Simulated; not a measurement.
# C on Li (110), part 3 of 4

The task, for Li: compare the adsorption sites of C.

DFT r2SCAN, scalar-relativistic, plane waves, PAW.

## Step 4: Start: C, hollow (nearest Li)

Contents of input.yaml:

```yaml
crystal:
  lattice:
    - [3.0112508063, 0.0, 0.0]
    - [-1.0037502688, 2.8390344867, 0.0]
    - [0.0, 0.0, 26.376027963]
  atoms:
    - { symbol: Li, position: [0.5, 0.5, 0.3222623214] }
    - { symbol: Li, position: [0.0, 0.0, 0.4154786309] }
    - { symbol: Li, position: [0.5, 0.5, 0.508096139] }
    - { symbol: Li, position: [0.0, 0.0, 0.5976326413] }
    - { symbol: C, position: [0.3333333333, 0.6666666667, 0.6438867627] }
basis:
  ecutwfc: 500
kpoints:
  mp_grid: { grid: [10, 10, 1] }
hamiltonian:
  xc: r2scan
scf:
  occupations: { method: gaussian, width: 0.1 }
output:
  forces: true
  eigenvalues: true
  write_density: true
  write_potential: true
  elf: true
  volumetric_format: npy
relax:
  adjacent_minimum: "off"
  f_tol: 0.03
  max_steps: 70
  constraints: [{ sites: [0, 1] }]
efield:
  axis: 3
  dipole_correction: true
  ramp_width: 0.04
```

The run is started by

```bash
dft run input.yaml --threads 1 --pin off --max-ram 2560MiB --backend cpu --events-out ev --progress --plain --runs-dir out
```

The program printed:

```text
Warning: RAYON_NUM_THREADS=1 ignored (pool sized by the plan → 1); use --threads N
Engine: dft, x86_64-unknown-linux-gnu
Pseudopotentials: kind: paw
Pseudopotential: Li, paw, valence charge 3, recommended cutoff 500 eV (meta_gga), Li.paw
Pseudopotential: C, paw, valence charge 4, recommended cutoff 500 eV (meta_gga), C.paw
Functional definition: r2SCAN
  parameter k0 = 0.174
  parameter k1 = 0.065
  parameter a1 = 4.9479
  exchange = r2scan_x(k0 = k0, k1 = k1, a1 = a1)
  correlation = r2scan_c
Crystal: 5 atoms, lattice volume = 225.490 Å³
Basis set: ecut = 500 eV, 5803 PW (Γ), exchange–correlation on 96×96×800 points (64 copies of the dense FFT grid, shifted against one another)
Bands: 13, of which v1, the nominal top of the filled ones, is band 8 counted from 1 (7 counted from 0)
Symmetry: 2 space group operations
Space group: Cm (ITA 8), of the structure as read, at distance tolerance 6.1e-5 Å
k-points: 31 of 100 (time reversal used)
Non-local potential: Li, projectors of the file, l = 0: 3, l = 1: 2, l = 2: 1
Non-local potential: C, projectors of the file, l = 0: 2, l = 1: 2, l = 2: 1
PAW form: soft (Blöchl's): semilocal exchange-correlation on the pseudo side does not see the compensation charge
PAW frozen core: C, regenerated for the run's functional (the file was generated under x = pbe(κ = 0.804, μ = 0.2195149727645171), c = pbe(β = 0.06672455060314922))
PAW one-centre angular grid: Li, 302 points (default); XC on 327 of its mesh's 2665 points in the sphere
PAW one-centre angular grid: C, 302 points (default); XC on 239 of its mesh's 2573 points in the sphere
Initial density: superposition of atomic densities (neutral atoms: chi_scale 0, normalization atom), corrected by the library's trained network
Initial wavefunctions: pseudopotential atomic-orbital guess
Functional: x = r2scan, c = r2scan; τ floored in thin density (d = 2e-4 eV/Å³)
SCF iter   1: F=—  HF=-1066.145727 eV  |F-HF|=—  |Δ(HF+E_count)|=         —  Δρ=3.81e-3  dr2=2.43e-2  dr2_τ=2.79e-3  ethr=1.77e-3  p=-0.184 e·Å  D=-1.48e-1 V/Å  ΔV_dip=3.90 eV  dr2_dipole=3.83e-5  V_vac-E_F(+/−)=7.05/3.15 eV  ⟨swp⟩=7.9  Hψ=2924  notcnv=0
efield: sawtooth ramp at fractional position 0.9631 (placed from the atoms, in the widest stretch of the axis that holds none; the zero of the levels goes with the place), width 0.0400; the density the first Hamiltonian is built on has a dipole p = -0.184 e·Å; the dipole correction subtracts the counter field D = -1.48e-1 V/Å, which shifts the + side's vacuum level by +3.90 eV against the − side's; the planar-averaged density in the ramp window peaks in size at 1.0e-5 e/Å³
preconditioner: auto → LDOS  [metal: Δε(μ)=0.050 eV  Ē_g=5.074 eV  σ=0.100 eV  W_gap=0.27  n_scr=14 (ndim 8)  ℏωp=6.9 eV  f_vac=0.520  D(μ)=4.15/eV (n_scr^D=14)  β→1.0]
SCF iter   2: F=—  HF=-1066.160573 eV  |F-HF|=—  |Δ(HF+E_count)|=   1.48e-2  Δρ=1.47e-3  dr2=7.36e-2  dr2_τ=6.40e-4  ethr=1.52e-4  p=-0.166 e·Å  D=-1.34e-1 V/Å  ΔV_dip=3.52 eV  dr2_dipole=2.85e-2  V_vac-E_F(+/−)=6.80/3.28 eV  ⟨swp⟩=3.0  Hψ=1045  notcnv=0  defer=5
SCF iter   3: F=—  HF=-1066.160110 eV  |F-HF|=—  |Δ(HF+E_count)|=   4.63e-4  Δρ=5.45e-4  dr2=1.60e-2  dr2_τ=1.50e-5  ethr=1.52e-4  p=-0.165 e·Å  D=-1.33e-1 V/Å  ΔV_dip=3.50 eV  dr2_dipole=6.21e-3  V_vac-E_F(+/−)=6.79/3.29 eV  ⟨swp⟩=1.5  Hψ=412  notcnv=0  defer=5
SCF iter   4: F=—  HF=-1066.160189 eV  |F-HF|=—  |Δ(HF+E_count)|=   7.93e-5  Δρ=2.63e-4  dr2=1.85e-4  dr2_τ=3.74e-6  ethr=1.00e-4  p=-0.163 e·Å  D=-1.31e-1 V/Å  ΔV_dip=3.46 eV  dr2_dipole=2.66e-7  V_vac-E_F(+/−)=6.80/3.34 eV  ⟨swp⟩=1.4  Hψ=410  notcnv=0  defer=5
SCF iter   5: F=—  HF=-1066.160179 eV  |F-HF|=—  |Δ(HF+E_count)|=   1.03e-5  Δρ=1.11e-4  dr2=1.23e-4  dr2_τ=5.17e-7  ethr=1.16e-6  p=-0.163 e·Å  D=-1.31e-1 V/Å  ΔV_dip=3.45 eV  dr2_dipole=4.01e-5  V_vac-E_F(+/−)=6.80/3.35 eV  ⟨swp⟩=2.0  Hψ=490  notcnv=0  defer=5
SCF iter   6: F=-1066.160176 eV  HF=-1066.160184 eV  |F-HF|=7.33e-6  |Δ(HF+E_count)|=   4.78e-6  Δρ=5.26e-5  dr2=1.47e-5  dr2_τ=1.14e-7  ethr=1.41e-7  p=-0.162 e·Å  D=-1.30e-1 V/Å  ΔV_dip=3.43 eV  dr2_dipole=9.11e-7  V_vac-E_F(+/−)=6.80/3.36 eV  ⟨swp⟩=11.8  Hψ=3201  notcnv=0
SCF 1 converged in 6 iterations: F = -1066.160176 eV  dr2 = 1.47e-5
relax step   1: F+E_penalty+E_count = -1066.16017637 eV  Δ(F+E_penalty+E_count) = +0.000e0 eV  max|allowed force component| = 5.445e-1 eV/Å  Δτ_max = 0.0000 Å  (6 SCF iters, dr2 threshold 2.25e-5 eV, accepted)
[... from here on, the SCF cycles and remarks between the steps are left out ...]
relax step   2: F+E_penalty+E_count = -1066.34785876 eV  Δ(F+E_penalty+E_count) = -1.877e-1 eV  max|allowed force component| = 5.610e-1 eV/Å  Δτ_max = 0.1918 Å  (7 SCF iters, dr2 threshold 1.85e-5 eV, accepted)
relax step   3: F+E_penalty+E_count = -1066.50473336 eV  Δ(F+E_penalty+E_count) = -1.569e-1 eV  max|allowed force component| = 3.568e-1 eV/Å  Δτ_max = 0.1949 Å  (7 SCF iters, dr2 threshold 1.97e-5 eV, accepted)
relax step   4: F+E_penalty+E_count = -1066.60796403 eV  Δ(F+E_penalty+E_count) = -1.032e-1 eV  max|allowed force component| = 4.033e-1 eV/Å  Δτ_max = 0.1949 Å  (6 SCF iters, dr2 threshold 5.15e-5 eV, accepted)
relax step   5: F+E_penalty+E_count = -1066.72252924 eV  Δ(F+E_penalty+E_count) = -1.146e-1 eV  max|allowed force component| = 5.551e-1 eV/Å  Δτ_max = 0.1950 Å  (7 SCF iters, dr2 threshold 6.58e-5 eV, accepted)
relax step   6: F+E_penalty+E_count = -1066.88939016 eV  Δ(F+E_penalty+E_count) = -1.669e-1 eV  max|allowed force component| = 8.650e-1 eV/Å  Δτ_max = 0.1949 Å  (7 SCF iters, dr2 threshold 1.00e-4 eV, accepted)
relax step   7: F+E_penalty+E_count = -1067.15818510 eV  Δ(F+E_penalty+E_count) = -2.688e-1 eV  max|allowed force component| = 1.109e0 eV/Å  Δτ_max = 0.1950 Å  (8 SCF iters, dr2 threshold 1.00e-4 eV, accepted)
relax step   8: F+E_penalty+E_count = -1067.59687368 eV  Δ(F+E_penalty+E_count) = -4.387e-1 eV  max|allowed force component| = 1.282e0 eV/Å  Δτ_max = 0.1949 Å  (7 SCF iters, dr2 threshold 1.00e-4 eV, accepted)
relax step   9: F+E_penalty+E_count = -1068.16368246 eV  Δ(F+E_penalty+E_count) = -5.668e-1 eV  max|allowed force component| = 9.620e-1 eV/Å  Δτ_max = 0.1949 Å  (6 SCF iters, dr2 threshold 1.00e-4 eV, accepted)
relax step  10: F+E_penalty+E_count = -1068.51682023 eV  Δ(F+E_penalty+E_count) = -3.531e-1 eV  max|allowed force component| = 6.209e-1 eV/Å  Δτ_max = 0.1950 Å  (7 SCF iters, dr2 threshold 1.00e-4 eV, accepted)
relax step  11: F+E_penalty+E_count = -1068.69834468 eV  Δ(F+E_penalty+E_count) = -1.815e-1 eV  max|allowed force component| = 2.716e-1 eV/Å  Δτ_max = 0.1950 Å  (6 SCF iters, dr2 threshold 1.00e-4 eV, accepted)
relax step  12: F+E_penalty+E_count = -1068.74484077 eV  Δ(F+E_penalty+E_count) = -4.650e-2 eV  max|allowed force component| = 1.689e-1 eV/Å  Δτ_max = 0.2000 Å  (7 SCF iters, dr2 threshold 1.41e-5 eV, accepted)
relax step  13: F+E_penalty+E_count = -1068.76677529 eV  Δ(F+E_penalty+E_count) = -2.193e-2 eV  max|allowed force component| = 6.268e-2 eV/Å  Δτ_max = 0.1950 Å  (8 SCF iters, dr2 threshold 5.46e-6 eV, accepted)
relax step  14: F+E_penalty+E_count = -1068.78725437 eV  Δ(F+E_penalty+E_count) = -2.048e-2 eV  max|allowed force component| = 6.079e-2 eV/Å  Δτ_max = 0.1929 Å  (8 SCF iters, accepted)
relax step  15: F+E_penalty+E_count = -1068.80854651 eV  Δ(F+E_penalty+E_count) = -2.129e-2 eV  max|allowed force component| = 4.870e-2 eV/Å  Δτ_max = 0.1951 Å  (8 SCF iters, accepted)
relax step  16: F+E_penalty+E_count = -1068.83193327 eV  Δ(F+E_penalty+E_count) = -2.339e-2 eV  max|allowed force component| = 7.899e-2 eV/Å  Δτ_max = 0.1969 Å  (8 SCF iters, dr2 threshold 1.52e-6 eV, accepted)
relax step  17: F+E_penalty+E_count = -1068.85814482 eV  Δ(F+E_penalty+E_count) = -2.621e-2 eV  max|allowed force component| = 1.114e-1 eV/Å  Δτ_max = 0.1905 Å  (7 SCF iters, dr2 threshold 4.00e-6 eV, accepted)
relax step  18: F+E_penalty+E_count = -1068.89095511 eV  Δ(F+E_penalty+E_count) = -3.281e-2 eV  max|allowed force component| = 1.405e-1 eV/Å  Δτ_max = 0.1984 Å  (6 SCF iters, dr2 threshold 1.24e-5 eV, accepted)
relax step  19: F+E_penalty+E_count = -1068.92652951 eV  Δ(F+E_penalty+E_count) = -3.557e-2 eV  max|allowed force component| = 1.564e-1 eV/Å  Δτ_max = 0.1902 Å  (6 SCF iters, dr2 threshold 1.97e-5 eV, accepted)
relax step  20: F+E_penalty+E_count = -1068.96466361 eV  Δ(F+E_penalty+E_count) = -3.813e-2 eV  max|allowed force component| = 1.024e-1 eV/Å  Δτ_max = 0.1931 Å  (6 SCF iters, dr2 threshold 2.45e-5 eV, accepted)
relax step  21: F+E_penalty+E_count = -1069.00511594 eV  Δ(F+E_penalty+E_count) = -4.045e-2 eV  max|allowed force component| = 1.811e-1 eV/Å  Δτ_max = 0.1938 Å  (8 SCF iters, dr2 threshold 4.50e-6 eV, accepted)
relax step  22: F+E_penalty+E_count = -1069.03821709 eV  Δ(F+E_penalty+E_count) = -3.310e-2 eV  max|allowed force component| = 8.177e-2 eV/Å  Δτ_max = 0.1934 Å  (6 SCF iters, dr2 threshold 1.41e-5 eV, accepted)
relax step  23: F+E_penalty+E_count = -1069.04888849 eV  Δ(F+E_penalty+E_count) = -1.067e-2 eV  max|allowed force component| = 1.434e-1 eV/Å  Δτ_max = 0.1910 Å  (7 SCF iters, dr2 threshold 1.36e-6 eV, accepted)
relax step  24: F+E_penalty+E_count = -1069.06385389 eV  Δ(F+E_penalty+E_count) = -1.497e-2 eV  max|allowed force component| = 6.360e-2 eV/Å  Δτ_max = 0.2000 Å  (6 SCF iters, dr2 threshold 4.19e-6 eV, accepted)
relax step  25: F+E_penalty+E_count = -1069.06513611 eV  Δ(F+E_penalty+E_count) = -1.282e-3 eV  max|allowed force component| = 1.058e-1 eV/Å  Δτ_max = 0.1951 Å  (8 SCF iters, accepted)
relax step  26: F+E_penalty+E_count = -1069.06661209 eV  Δ(F+E_penalty+E_count) = -1.476e-3 eV  max|allowed force component| = 5.173e-2 eV/Å  Δτ_max = 0.0695 Å  (5 SCF iters, dr2 threshold 2.20e-6 eV, accepted)
relax step  27: F+E_penalty+E_count = -1069.06714178 eV  Δ(F+E_penalty+E_count) = -5.297e-4 eV  max|allowed force component| = 2.344e-3 eV/Å  Δτ_max = 0.0176 Å  (5 SCF iters, accepted)
iter 1 solved again at ethr=3.78e-10 eV; its pass at ethr=3.10e-3 eV (dr2=6.05e-8 eV) is discarded
SCF iter   1: F=—  HF=-1069.067142 eV  |F-HF|=—  |Δ(HF+E_count)|=         —  Δρ=2.76e-6  dr2=6.05e-8  dr2_τ=3.00e-10  ethr=3.78e-10  p=0.062 e·Å  D=4.94e-2 V/Å  ΔV_dip=-1.30 eV  dr2_dipole=2.66e-9  V_vac-E_F(+/−)=2.19/3.49 eV  ⟨swp⟩=1.0  Hψ=2238  notcnv=0
efield: sawtooth ramp at fractional position 0.9631 (kept from the solve that this one continues, or follows in the run), width 0.0400; the density the first Hamiltonian is built on has a dipole p = 0.062 e·Å; the dipole correction subtracts the counter field D = 4.94e-2 V/Å, which shifts the + side's vacuum level by -1.30 eV against the − side's; the planar-averaged density in the ramp window peaks in size at 3.6e-6 e/Å³
preconditioner: auto → LDOS  [metal: Δε(μ)=0.064 eV  Ē_g=6.441 eV  σ=0.100 eV  W_gap=0.34  n_scr=14 (ndim 8)  ℏωp=7.0 eV  f_vac=0.622  D(μ)=1.71/eV (n_scr^D=8)  β→1.0]
SCF iter   2: F=-1069.067142 eV  HF=-1069.067142 eV  |F-HF|=1.03e-8  |Δ(HF+E_count)|=   4.56e-9  Δρ=1.19e-6  dr2=1.62e-8  dr2_τ=4.92e-11  ethr=3.78e-10  p=0.062 e·Å  D=4.94e-2 V/Å  ΔV_dip=-1.30 eV  dr2_dipole=1.84e-9  V_vac-E_F(+/−)=2.19/3.49 eV  ⟨swp⟩=9.0  Hψ=2234  notcnv=0
SCF 28 converged in 2 iterations: F = -1069.067142 eV  dr2 = 1.62e-8
WARN: The output density's exchange-correlation potential varies sharply where the density is thin. Do not read a vacuum level from v_tot or v_xc, or from such a field of the output density. On a cell that repeats whose density bears no net charge and no dipole along the vacuum's axis use v_es (v_loc + v_h of the components); under efield.dipole_correction with no amplitude use v_es + v_field, which holds any external_charges[].barrier, or the levels of the report's work_function block, which leave it out; under a non-zero efield.amplitude the vacuum is tilted and has no level; on a cell that repeats and bears such a dipole with no correction it is tilted too, and efield.dipole_correction with no amplitude gives each side of its ramp a level where efield: is served; in a cell that repeats whose density bears a net charge (total_charge, or a fill off its count) it is curved and has none; of a slab under crystal.periodic whose density bears no net charge use v_es, which has a level on each side, short of where the two are joined; of another it falls or rises all the way out and has none; of a slab beside external_charges read slab_vacuum_level instead, which it has where they leave it neutral. The grid or the basis barely resolves most such structure, and the values can differ between equally converged runs; as a rule a tighter scf.convergence.dr2_threshold does not remove it. Where the density itself ripples (under the LDA too) a higher basis.ecutwfc lessens it. The files hold the spikes' plane waves up to the density's cutoff. Files: v_tot_of_output_density and the like, and their columns of v_z.tsv (output.write_potential); v_xc_of_output_density and the like, and their columns of v_comp_z.tsv (output.write_potential_components). Measured: with its Gaussian average of σ = 0.25 Å subtracted twice, the exchange-correlation potential is over 0.1 eV at 19 of the grid points where the equally averaged density (valence and model cores) is under 1e-3 e/Å³, and 0.153 eV at the most among them, at an averaged density of 9.9e-4 e/Å³. The input density's (outcome.potential() and, of a run that writes arrays, v_tot and v_xc) is over 0.1 eV, so measured, at 608 points of its own thin density, 0.357 eV at the most. See output.write_potential in the manual, Limitations
SCF converged after 2 iterations
Free energy (F): -1069.067142 eV
Harris-Foulkes:  -1069.067142 eV  (|F-HF|=1.03e-8)
Internal energy: -1069.058588 eV  (E = F + TS)
E sigma→0 (E₀):  -1069.062865 eV
Entropy (-TS):   -0.008553 eV (-1.711 meV/atom)
Fermi energy:    -1.112509 eV
Dipole field:    D = 0.049368 V/Å  (p = 0.061519 e·Å, saw-weighted, corrected)
Work function:   Φ+ = 2.1860 eV   Φ− = 3.4882 eV
Levels:          The Fermi level and band energies are counted from a zero that moves with the ramp; work functions are not
--- Per-component energies (eV) ---
  E_band       = -424.748317
  E_kinetic    = 172.803806
  E_local      = -7438.129402  (includes V_loc(G=0)·N_el)
  E_nonlocal   = -105.315068
  E_hartree    = 3564.281244
  E_xc         = -86.619663
  E_vxc        = -121.586979  (∫ρ·V_xc dr)
  E_paw        = -187.267510  (= ΣΔE_a)
  E_vpaw       = -68.897406  (= ΣTr[D̂ρ^β])
  E_aug_tail   = -0.000395  (compensation charges beyond the density's cutoff)
  E_vtau       = 7.093626  (kinetic-family band-sum trace: ∫τ·v_τ [+ j·A + Jᵃ·Aᵃ] dr)
  E_efield     = 0.001519  (sawtooth field / dipole correction)
  E_vefield    = 0.720181  (∫n·V_field dr)
  E_ewald      = 3011.211654
  E_core_change = -0.024774  (= ΣΔE_core)
  E_smearing   = -0.008553  (= −TS)
  E_closure    = 0.000000  (closes the sum)
  Σ components = -1069.067142   (vs F -1069.067142, Δ=0.00e0)
--- Forces (eV/Å), atoms counted from 1 ---
  atom   1  Li    -0.01208153     0.00854293     0.03032707
  atom   2  Li     0.01314386    -0.00929411    -0.02950504
  atom   3  Li    -0.00045117     0.00031903     0.00011112
  atom   4  Li     0.00106578    -0.00075362     0.00139395
  atom   5  C     -0.00167730     0.00118603    -0.00226704
  max |Σ_I F_I| component: 6.01e-5 eV/Å
--- Band table (eV; the first three rows and the last of 31) ---
  k-point 0: bands = ["-49.6977", "-48.9272", "-47.9112", "-46.9630", "-11.6309", "-4.6186", "-3.4135", "-1.5082", "-0.4400", "-0.1056", "1.0956", "1.1999", "1.7938"]
  k-point 1: bands = ["-49.6969", "-48.9261", "-47.9101", "-46.9621", "-11.5574", "-4.4859", "-3.2975", "-1.3499", "-0.4282", "-0.2608", "0.8336", "1.3686", "1.9682"]
  k-point 2: bands = ["-49.6947", "-48.9231", "-47.9070", "-46.9596", "-11.3496", "-4.1029", "-2.9761", "-1.4884", "-0.7534", "0.2590", "0.4710", "1.9191", "2.4678"]
  k-point 30: bands = ["-49.6831", "-48.9096", "-47.8908", "-46.9443", "-9.6953", "-4.2837", "-2.6222", "-1.7625", "0.3669", "2.6206", "2.9074", "3.9592", "4.9179"]
--- Relaxed structure (27 steps of the walk, 27 accepted, 0 SCFs on fresh bases) ---
  F+E_penalty+E_count = -1069.06714178 eV   max|allowed force component| = 2.344e-3 eV/Å
  atoms:
    - { symbol: Li, position: [0.5, 0.4999999999999999, 0.3222623214] }
    - { symbol: Li, position: [0.0, 0.0, 0.4154786309] }
    - { symbol: Li, position: [0.6009523546761213, 0.3990476453238786, 0.468799114771865] }
    - { symbol: Li, position: [-0.11518246574780173, 0.11518246574780158, 0.5332158248915458] }
    - { symbol: C, position: [0.22536454922613386, 0.7746354507738658, 0.4897939356717833] }
```

Run time: 8.1 min. Hardware: 1 thread of Intel Xeon Platinum 8488C (Sapphire Rapids), shared host; peak memory 0.99 GiB.

The steps of the relaxation:

```
step  E - E(step 1) (eV/cell)  largest force component (eV/Å)
   1                   0.0000                          0.5445
   2                  -0.1877                          0.5610
   3                  -0.3446                          0.3568
   4                  -0.4478                          0.4032
   5                  -0.5624                          0.5551
   6                  -0.7292                          0.8650
   7                  -0.9980                          1.1092
   8                  -1.4367                          1.2820
   9                  -2.0035                          0.9620
  10                  -2.3566                          0.6209
  11                  -2.5382                          0.2716
  12                  -2.5847                          0.1689
  13                  -2.6066                          0.0627
  14                  -2.6271                          0.0608
  15                  -2.6484                          0.0487
  16                  -2.6718                          0.0790
  17                  -2.6980                          0.1114
  18                  -2.7308                          0.1405
  19                  -2.7664                          0.1564
  20                  -2.8045                          0.1024
  21                  -2.8449                          0.1811
  22                  -2.8780                          0.0818
  23                  -2.8887                          0.1434
  24                  -2.9037                          0.0636
  25                  -2.9050                          0.1058
  26                  -2.9064                          0.0517
  27                  -2.9070                          0.0023
```

Step 1 is the start.

This gives work function 2.19 eV (top face), 3.49 eV (bottom face); dipole along +c 0.062 e·Å per cell.

The maps below are laid out on this run's own conventional cell (a, b, c = 4.917, 3.477, 26.376 Å).

Density in a lattice plane of the grid's cell (edges 4.92 and 26.38 Å, at 0.000 of the third edge), which holds Li and C.

Values in e/Å³, 12 rows by 6 columns:
```
0.00 0.00 0.00 0.00 0.00 0.00
0.00 0.00 0.00 0.00 0.00 0.00
0.00 0.00 0.00 0.00 0.00 0.00
0.00 0.00 0.00 0.00 0.00 0.00
0.01 0.01 0.01 0.01 0.01 0.01
0.23 1.47 0.98 0.13 0.10 0.10
8.76 0.08 0.07 0.05 0.05 0.06
0.06 0.06 0.06 4.73 0.06 0.06
0.01 0.01 0.01 0.01 0.01 0.01
0.00 0.00 0.00 0.00 0.00 0.00
0.00 0.00 0.00 0.00 0.00 0.00
0.00 0.00 0.00 0.00 0.00 0.00
```
Columns run along the first of these edges and rows up along the second, over one cell in 6 and 12 even steps from the bottom left corner. Atoms in the plane (fractional): Li at (0.50, 0.32), Li at (0.00, 0.42), Li at (0.60, 0.47), Li at (0.88, 0.53), C at (0.23, 0.49).

ELF in the same plane.

Ten even steps from ' ' (0.00) to '@' (0.80):
```
            
            
            
            
            
            
            
  ::::..    
  %%##::  @@
++**%%..    
..@@@@  ::..
@@  ++++**  
@@@@::  --@@
@@@@  ++  @@
++++==::==++
            
            
            
            
            
```
Columns run along the first of these edges and rows up along the second, over one cell in 6 and 20 even steps from the bottom left corner. Atoms in the plane (fractional): Li at (0.50, 0.32), Li at (0.00, 0.42), Li at (0.60, 0.47), Li at (0.88, 0.53), C at (0.23, 0.49).

Both are smooth fields of the valence electrons: close to the nuclei they are not physical.

The highest ELF values outside the cores: 0.88 beside C, off the lines to its neighbours, 0.8 Å from C; 0.81 between the atoms, 1.8 Å from Li.

[end of part 3 of 4]
